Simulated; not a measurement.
**RuH2 (triplet): one geometry, many settings at a displaced geometry (v1)**

What do other methods and options give for RuH2 (triplet) at this geometry, and how long do they take?

The runs use an electronic-structure code, Gaussian basis; the settings change from run to run.

22 further runs of the same task are left out: 8 that didn't finish, 14 set aside as unsound or not needed.

### Step 1. The system

The geometry is a PBE0/def2-TZVP stationary point (not a proven minimum) with its atoms shifted at random (size 0.040 Å). No spin-orbit coupling is included. Elements past krypton take def2 core potentials.

3 atoms, charge 0, spin multiplicity 3.

Atoms are counted from 1 here; the program's logs count them from 0.

Bond lengths: Ru1–H2 1.541 Å, Ru1–H3 1.491 Å. Angles: H2–Ru1–H3 74.8°.

### Step 2. CASSCF(4,4)/def2-SVP

in.yaml

```yaml
crystal:
  periodic: [false, false, false]
  atoms:
    - {symbol: Ru, position_ang: [-0.000453, -0.000264, -0.023552]}
    - {symbol: H, position_ang: [-0.001286, 0.933275, 1.202141]}
    - {symbol: H, position_ang: [0.046678, -0.906779, 1.159527]}
basis:
  gaussian: {orbitals: def2-SVP}
magnetization: {spin_polarized: false, initial_magnetization: 2}
correlation: {active_space: {window: {electrons: 4, orbitals: 4}}}
output: {forces: true}
```

Run with:

```
dft run in.yaml --threads 1 --pin off --events-out ev --progress --plain --max-ram 2393MiB
```

The program printed:

```text
Functional definition: HF
  name "HF"
  cite "Fock, Z. Phys. 61, 126 (1930) doi:10.1007/BF01340294"
  parent pbe
  exchange = exact_x
  correlation = 0
435 factors; integrals over basis functions are off by at most 1.2e-3 eV
mean field evaluation 1: about -2587.7379 eV, gradient 2.5e1 eV
mean field evaluation 2: about -2587.8014 eV, gradient 2.5e1 eV
mean field evaluation 4: about -2589.5631 eV, gradient 4.0e0 eV
mean field evaluation 8: about -2589.7147 eV, gradient 7.4e-1 eV
mean field evaluation 16: about -2589.7597 eV, gradient 7.3e-4 eV
mean field evaluation 32: about -2589.3834 eV, gradient 1.7e-1 eV
mean field evaluation 64: about -2589.5129 eV, gradient 7.2e-1 eV
mean field evaluation 96: about -2589.4029 eV, gradient 7.4e-1 eV
mean field evaluation 128: about -2589.6557 eV, gradient 5.7e-1 eV
mean field evaluation 160: about -2589.3839 eV, gradient 2.6e-3 eV
mean field evaluation 192: about -2588.1947 eV, gradient 2.2e1 eV
mean field evaluation 224: about -2589.7597 eV, gradient 7.8e-5 eV
mean field -2589.75970071 eV, -95.1719135990 hartree, gradient 7.0e-6 eV, S^2 2.000000; 20 other end points of the search recorded, 0 dependent functions left out
reference -2589.75970071 eV, -95.1719135990 hartree; 10, 8 occupied and 31, 33 virtual orbitals, 435 factors
state -2590.43476412 eV, -95.1967217217 hartree
the calculation of the forces begins
Total energy: -2590.43476412 eV, -95.1967217217 hartree
Atom 0 at    -0.000453    -0.000264    -0.023552 Å, force    -0.062083     0.577778    -2.395799 eV/Å
Atom 1 at    -0.001286     0.933275     1.202141 Å, force    -0.005819     0.828868     0.828015 eV/Å
Atom 2 at     0.046678    -0.906779     1.159527 Å, force     0.067903    -1.406646     1.567784 eV/Å
Dipole moment:    -0.017147     0.082634    -0.766228 e Å
```

Run time: 12 s. Hardware: 1 thread of AMD EPYC, shared host.

From the report: 36 determinants; active occupations 1.94, 1.00, 1.00, 0.06.

### Step 3. BCCD(T) on ROHF/def2-SVP

Changes to in.yaml since step 2:

```diff
@@ -9,3 +9,4 @@
 magnetization: {spin_polarized: false, initial_magnetization: 2}
-correlation: {active_space: {window: {electrons: 4, orbitals: 4}}}
+correlation: {method: bccd_t, electrons: outside_noble_gas, diis_vectors: 4}
+scf: {omitted_lower_state_checks: [cluster_reference]}
 output: {forces: true}
```

Same command.

The program printed:

```text
Functional definition: HF
  name "HF"
  cite "Fock, Z. Phys. 61, 126 (1930) doi:10.1007/BF01340294"
  parent pbe
  exchange = exact_x
  correlation = 0
these checks for a lower state are left out or cut short: cluster_reference
435 factors; integrals over basis functions are off by at most 1.2e-3 eV
mean field evaluation 1: about -2587.7379 eV, gradient 2.5e1 eV
mean field evaluation 2: about -2587.8014 eV, gradient 2.5e1 eV
mean field evaluation 4: about -2589.5631 eV, gradient 4.0e0 eV
mean field evaluation 8: about -2589.7147 eV, gradient 7.4e-1 eV
mean field evaluation 16: about -2589.7597 eV, gradient 7.3e-4 eV
mean field evaluation 32: about -2589.3834 eV, gradient 1.7e-1 eV
mean field evaluation 64: about -2589.5129 eV, gradient 7.2e-1 eV
mean field evaluation 96: about -2589.4029 eV, gradient 7.4e-1 eV
mean field evaluation 128: about -2589.6557 eV, gradient 5.7e-1 eV
mean field evaluation 160: about -2589.3839 eV, gradient 2.6e-3 eV
mean field evaluation 192: about -2588.1947 eV, gradient 2.2e1 eV
mean field evaluation 224: about -2589.7597 eV, gradient 7.8e-5 eV
mean field -2589.75970071 eV, -95.1719135990 hartree, gradient 7.0e-6 eV, S^2 2.000000; 20 other end points of the search recorded, 0 dependent functions left out
4 core orbitals not correlated: weight in the atoms' cores, before any rotation towards them, 0.999 or more for the frozen orbitals, at most 0.000 for the correlated occupied ones
reference -2589.75970071 eV, -95.1719135990 hartree; 6, 4 occupied and 31, 33 virtual orbitals, 435 factors
second order -5.72508065 eV of doubles, -0.03183940 eV of singles
cycle   1  -5.85321216 eV  change   -9.5e-2 eV  update   9.0e-2
cycle   2  -6.06734038 eV  change   -2.1e-1 eV  update   3.6e-2
cycle   3  -6.11518175 eV  change   -4.8e-2 eV  update   2.4e-2
cycle   4  -6.10380708 eV  change    1.1e-2 eV  update   1.0e-2
cycle   5  -6.09955093 eV  change    4.3e-3 eV  update   6.1e-3
cycle   6  -6.10067786 eV  change   -1.1e-3 eV  update   3.6e-3
cycle   7  -6.10179367 eV  change   -1.1e-3 eV  update   2.7e-3
cycle   8  -6.10267227 eV  change   -8.8e-4 eV  update   2.0e-3
cycle   9  -6.10340884 eV  change   -7.4e-4 eV  update   1.7e-3
cycle  10  -6.10320312 eV  change    2.1e-4 eV  update   1.2e-3
cycle  11  -6.10326665 eV  change   -6.4e-5 eV  update   7.5e-4
cycle  12  -6.10294370 eV  change    3.2e-4 eV  update   4.9e-4
cycle  13  -6.10289600 eV  change    4.8e-5 eV  update   3.0e-4
cycle  14  -6.10291923 eV  change   -2.3e-5 eV  update   1.8e-4
cycle  15  -6.10290873 eV  change    1.1e-5 eV  update   1.3e-4
cycle  16  -6.10294170 eV  change   -3.3e-5 eV  update   1.2e-4
cycle  17  -6.10293440 eV  change    7.3e-6 eV  update   1.0e-4
cycle  18  -6.10294418 eV  change   -9.8e-6 eV  update   8.6e-5
cycle  19  -6.10293944 eV  change    4.7e-6 eV  update   7.4e-5
cycle  20  -6.10292755 eV  change    1.2e-5 eV  update   6.2e-5
cycle  21  -6.10293689 eV  change   -9.3e-6 eV  update   3.9e-5
cycle  22  -6.10292887 eV  change    8.0e-6 eV  update   1.9e-5
cycle  23  -6.10293506 eV  change   -6.2e-6 eV  update   1.2e-5
cycle  24  -6.10293437 eV  change    6.8e-7 eV  update   6.1e-6
cycle  25  -6.10293438 eV  change   -2.7e-9 eV  update   3.5e-6
cycle  26  -6.10293403 eV  change    3.5e-7 eV  update   2.5e-6
cycle  27  -6.10293319 eV  change    8.4e-7 eV  update   2.0e-6
cycle  28  -6.10293406 eV  change   -8.7e-7 eV  update   1.6e-6
cycle  29  -6.10293345 eV  change    6.1e-7 eV  update   1.1e-6
cycle  30  -6.10293404 eV  change   -5.9e-7 eV  update   8.7e-7
cycle  31  -6.10293416 eV  change   -1.2e-7 eV  update   5.7e-7
cycle  32  -6.10293412 eV  change    4.6e-8 eV  update   4.2e-7
cycle  33  -6.10293399 eV  change    1.2e-7 eV  update   3.3e-7
cycle  34  -6.10293411 eV  change   -1.2e-7 eV  update   2.7e-7
cycle  35  -6.10293403 eV  change    7.9e-8 eV  update   2.1e-7
cycle  36  -6.10293402 eV  change    1.5e-8 eV  update   1.8e-7
cycle  37  -6.10293404 eV  change   -1.8e-8 eV  update   1.6e-7
cycle  38  -6.10293400 eV  change    3.9e-8 eV  update   1.3e-7
perturbative correction -0.23124411 eV, -0.0084980642 hartree
the calculation of the forces begins
Total energy: -2596.09387882 eV, -95.4046903508 hartree
Atom 0 at    -0.000453    -0.000264    -0.023552 Å, force    -0.045441     0.593009    -1.522462 eV/Å
Atom 1 at    -0.001286     0.933275     1.202141 Å, force     0.001051     0.235825     0.374232 eV/Å
Atom 2 at     0.046678    -0.906779     1.159527 Å, force     0.044391    -0.828834     1.148230 eV/Å
Dipole moment:    -0.012020    -0.013394    -0.634045 e Å
Checks for a lower state left out: cluster_reference
```

It took 19 s on 1 thread of AMD EPYC, shared host.

From the report: correlation -6.3342 eV; largest double amplitude 0.05.

### Step 4. BCCD(T)/def2-SVP

in.yaml

```yaml
crystal:
  periodic: [false, false, false]
  atoms:
    - {symbol: Ru, position_ang: [-0.000453, -0.000264, -0.023552]}
    - {symbol: H, position_ang: [-0.001286, 0.933275, 1.202141]}
    - {symbol: H, position_ang: [0.046678, -0.906779, 1.159527]}
basis:
  gaussian: {orbitals: def2-SVP}
magnetization: {spin_polarized: true, initial_magnetization: 2}
hamiltonian: {xc: {name: PBE0}, pseudopotentials: {relativity: scalar}}
correlation: {method: bccd_t, electrons: outside_noble_gas}
```

Same command.

The program printed:

```text
Functional definition: PBE0
  name "PBE0"
  cite "Adamo & Barone, J. Chem. Phys. 110, 6158 (1999) doi:10.1063/1.478522"
  cite "Perdew, Burke & Ernzerhof, Phys. Rev. Lett. 77, 3865 (1996) doi:10.1103/PhysRevLett.77.3865"
  parent pbe
  parameter a = 0.25
  parameter kappa = 0.804
  parameter beta = 0.06672455060314922
  exchange = (1 - a)*pbe_x(kappa = kappa, mu = beta*pi^2/3) + a*exact_x
  correlation = pbe_c(beta = beta)
435 factors; integrals over basis functions are off by at most 1.2e-3 eV
mean field evaluation 1: about -2608.3003 eV, gradient 2.5e1 eV
mean field evaluation 2: about -2608.3615 eV, gradient 2.4e1 eV
mean field evaluation 4: about -2611.1725 eV, gradient 6.5e0 eV
mean field evaluation 8: about -2611.3642 eV, gradient 2.8e-1 eV
mean field evaluation 16: about -2611.3736 eV, gradient 2.4e-2 eV
mean field evaluation 32: about -2611.3738 eV, gradient 5.2e-6 eV
mean field evaluation 64: about -2602.2405 eV, gradient 1.1e1 eV
mean field -2611.37376949 eV, -95.9662159759 hartree, gradient 5.2e-6 eV, S^2 2.011403; 7 other end points of the search recorded, 0 dependent functions left out
4 core orbitals not correlated: weight in the atoms' cores, before any rotation towards them, 0.999 or more for the frozen orbitals, at most 0.001 for the correlated occupied ones
reference -2589.56170571 eV, -95.1646374168 hartree; 6, 4 occupied and 31, 33 virtual orbitals, 435 factors
second order -6.23008298 eV of doubles, -0.17057385 eV of singles
cycle   1  -6.10547070 eV  change    2.9e-1 eV  update   7.7e-2
cycle   2  -6.27720031 eV  change   -1.7e-1 eV  update   2.5e-2
cycle   3  -6.32856164 eV  change   -5.1e-2 eV  update   1.4e-2
cycle   4  -6.33253840 eV  change   -4.0e-3 eV  update   6.4e-3
cycle   5  -6.33201832 eV  change    5.2e-4 eV  update   4.1e-3
cycle   6  -6.33370866 eV  change   -1.7e-3 eV  update   2.4e-3
cycle   7  -6.33433349 eV  change   -6.2e-4 eV  update   1.7e-3
cycle   8  -6.33471728 eV  change   -3.8e-4 eV  update   1.2e-3
cycle   9  -6.33460801 eV  change    1.1e-4 eV  update   9.2e-4
cycle  10  -6.33410601 eV  change    5.0e-4 eV  update   5.9e-4
cycle  11  -6.33436396 eV  change   -2.6e-4 eV  update   2.9e-4
cycle  12  -6.33422388 eV  change    1.4e-4 eV  update   1.4e-4
cycle  13  -6.33428183 eV  change   -5.8e-5 eV  update   8.1e-5
cycle  14  -6.33423121 eV  change    5.1e-5 eV  update   6.0e-5
cycle  15  -6.33421499 eV  change    1.6e-5 eV  update   5.0e-5
cycle  16  -6.33424142 eV  change   -2.6e-5 eV  update   4.3e-5
cycle  17  -6.33423776 eV  change    3.7e-6 eV  update   3.3e-5
cycle  18  -6.33424514 eV  change   -7.4e-6 eV  update   2.4e-5
cycle  19  -6.33422940 eV  change    1.6e-5 eV  update   1.6e-5
cycle  20  -6.33422809 eV  change    1.3e-6 eV  update   9.7e-6
perturbative correction -0.23457184 eV, -0.0086203562 hartree
Total energy: -2596.13050564 eV, -95.4060363619 hartree
Relativity: scalar
```

Run time: 14 s. Hardware: 1 thread of AMD EPYC, shared host.

From the report: ⟨S²⟩ of the determinant 2.011 (pure triplet: 2.00); correlation -6.5688 eV; largest double amplitude 0.05.

### Step 5. BCCD(T)/def2-SVP

Changes to in.yaml since step 4:

```diff
@@ -7,5 +7,6 @@
 basis:
-  gaussian: {orbitals: def2-SVP}
+  gaussian: {orbitals: def2-SVP, fitting: {mean_field: def2-universal-jkfit}}
 magnetization: {spin_polarized: true, initial_magnetization: 2}
-hamiltonian: {xc: {name: PBE0}, pseudopotentials: {relativity: scalar}}
+hamiltonian: {xc: {name: PBE}}
 correlation: {method: bccd_t, electrons: outside_noble_gas}
+scf: {omitted_lower_state_checks: [cluster_reference]}
```

The command is unchanged.

The program printed:

```text
Functional definition: PBE
  name "PBE"
  cite "Perdew, Burke & Ernzerhof, Phys. Rev. Lett. 77, 3865 (1996) doi:10.1103/PhysRevLett.77.3865"
  parent pbe
  parameter kappa = 0.804
  parameter beta = 0.06672455060314922
  exchange = pbe_x(kappa = kappa, mu = beta*pi^2/3)
  correlation = pbe_c(beta = beta)
these checks for a lower state are left out or cut short: cluster_reference
291 factors; integrals over basis functions are off by at most 2.5e-1 eV
mean field evaluation 1: about -2608.3282 eV, gradient 2.7e1 eV
mean field evaluation 2: about -2608.3281 eV, gradient 2.7e1 eV
mean field evaluation 4: about -2611.4404 eV, gradient 1.4e1 eV
mean field evaluation 8: about -2612.3410 eV, gradient 8.6e-2 eV
mean field evaluation 16: about -2612.3411 eV, gradient 8.3e-5 eV
mean field evaluation 32: about -2611.9216 eV, gradient 5.0e0 eV
mean field evaluation 64: about -2612.0285 eV, gradient 5.1e-1 eV
mean field evaluation 96: about -2612.3343 eV, gradient 9.7e-1 eV
mean field evaluation 128: about -2612.3393 eV, gradient 1.1e-1 eV
mean field -2612.34111808 eV, -96.0017653811 hartree, gradient 2.1e-6 eV, S^2 2.006623; 17 other end points of the search recorded, 0 dependent functions left out
4 core orbitals not correlated: weight in the atoms' cores, before any rotation towards them, 0.999 or more for the frozen orbitals, at most 0.001 for the correlated occupied ones
reference -2589.25090110 eV, -95.1532155583 hartree; 6, 4 occupied and 31, 33 virtual orbitals, 291 factors
second order -6.43886150 eV of doubles, -0.31136737 eV of singles
cycle   1  -6.35554846 eV  change    3.9e-1 eV  update   7.8e-2
cycle   2  -6.53099460 eV  change   -1.8e-1 eV  update   2.6e-2
cycle   3  -6.58399918 eV  change   -5.3e-2 eV  update   1.2e-2
cycle   4  -6.58924007 eV  change   -5.2e-3 eV  update   5.5e-3
cycle   5  -6.58927018 eV  change   -3.0e-5 eV  update   3.4e-3
cycle   6  -6.59096529 eV  change   -1.7e-3 eV  update   1.9e-3
cycle   7  -6.59142471 eV  change   -4.6e-4 eV  update   1.4e-3
cycle   8  -6.59195284 eV  change   -5.3e-4 eV  update   1.0e-3
cycle   9  -6.59186299 eV  change    9.0e-5 eV  update   7.8e-4
cycle  10  -6.59151992 eV  change    3.4e-4 eV  update   5.2e-4
cycle  11  -6.59169870 eV  change   -1.8e-4 eV  update   2.8e-4
cycle  12  -6.59150734 eV  change    1.9e-4 eV  update   1.5e-4
cycle  13  -6.59155091 eV  change   -4.4e-5 eV  update   8.4e-5
cycle  14  -6.59148183 eV  change    6.9e-5 eV  update   6.1e-5
cycle  15  -6.59147449 eV  change    7.3e-6 eV  update   5.0e-5
cycle  16  -6.59149863 eV  change   -2.4e-5 eV  update   4.3e-5
cycle  17  -6.59149465 eV  change    4.0e-6 eV  update   3.4e-5
cycle  18  -6.59149958 eV  change   -4.9e-6 eV  update   2.8e-5
cycle  19  -6.59149223 eV  change    7.3e-6 eV  update   2.1e-5
cycle  20  -6.59148425 eV  change    8.0e-6 eV  update   1.4e-5
cycle  21  -6.59148894 eV  change   -4.7e-6 eV  update   8.6e-6
perturbative correction -0.23676562 eV, -0.0087009761 hartree
Total energy: -2596.07915567 eV, -95.4041492852 hartree
Checks for a lower state left out: cluster_reference
```

Wall time 21 s (1 thread of AMD EPYC, shared host).

From the report: ⟨S²⟩ of the determinant 2.007 (pure triplet: 2.00); correlation -6.8283 eV; largest double amplitude 0.05.

### Step 6. CISD/def2-SVP

in.yaml

```yaml
crystal:
  periodic: [false, false, false]
  atoms:
    - {symbol: Ru, position_ang: [-0.000453, -0.000264, -0.023552]}
    - {symbol: H, position_ang: [-0.001286, 0.933275, 1.202141]}
    - {symbol: H, position_ang: [0.046678, -0.906779, 1.159527]}
basis:
  gaussian: {orbitals: def2-SVP}
magnetization: {spin_polarized: false, initial_magnetization: 2}
correlation: {active_space: {ras: {orbitals: [8, 2, 31], electrons: 18, max_holes: 2, max_particles: 2}, fixed_orbitals: true}}
```

Launched as before.

The program printed:

```text
Functional definition: HF
  name "HF"
  cite "Fock, Z. Phys. 61, 126 (1930) doi:10.1007/BF01340294"
  parent pbe
  exchange = exact_x
  correlation = 0
435 factors; integrals over basis functions are off by at most 1.2e-3 eV
mean field evaluation 1: about -2587.7379 eV, gradient 2.5e1 eV
mean field evaluation 2: about -2587.8014 eV, gradient 2.5e1 eV
mean field evaluation 4: about -2589.5631 eV, gradient 4.0e0 eV
mean field evaluation 8: about -2589.7147 eV, gradient 7.4e-1 eV
mean field evaluation 16: about -2589.7597 eV, gradient 7.3e-4 eV
mean field evaluation 32: about -2589.3834 eV, gradient 1.7e-1 eV
mean field evaluation 64: about -2589.5129 eV, gradient 7.2e-1 eV
mean field evaluation 96: about -2589.4029 eV, gradient 7.4e-1 eV
mean field evaluation 128: about -2589.6557 eV, gradient 5.7e-1 eV
mean field evaluation 160: about -2589.3839 eV, gradient 2.6e-3 eV
mean field evaluation 192: about -2588.1947 eV, gradient 2.2e1 eV
mean field evaluation 224: about -2589.7597 eV, gradient 7.8e-5 eV
mean field -2589.75970071 eV, -95.1719135990 hartree, gradient 7.0e-6 eV, S^2 2.000000; 20 other end points of the search recorded, 0 dependent functions left out
reference -2589.75970071 eV, -95.1719135990 hartree; 10, 8 occupied and 31, 33 virtual orbitals, 435 factors
state -2598.94707627 eV, -95.5095434235 hartree
Total energy: -2598.94707627 eV, -95.5095434235 hartree
```

Wall time 49 s (1 thread of AMD EPYC, shared host).

From the report: 263,848 determinants.

[end of part 1 of 2]
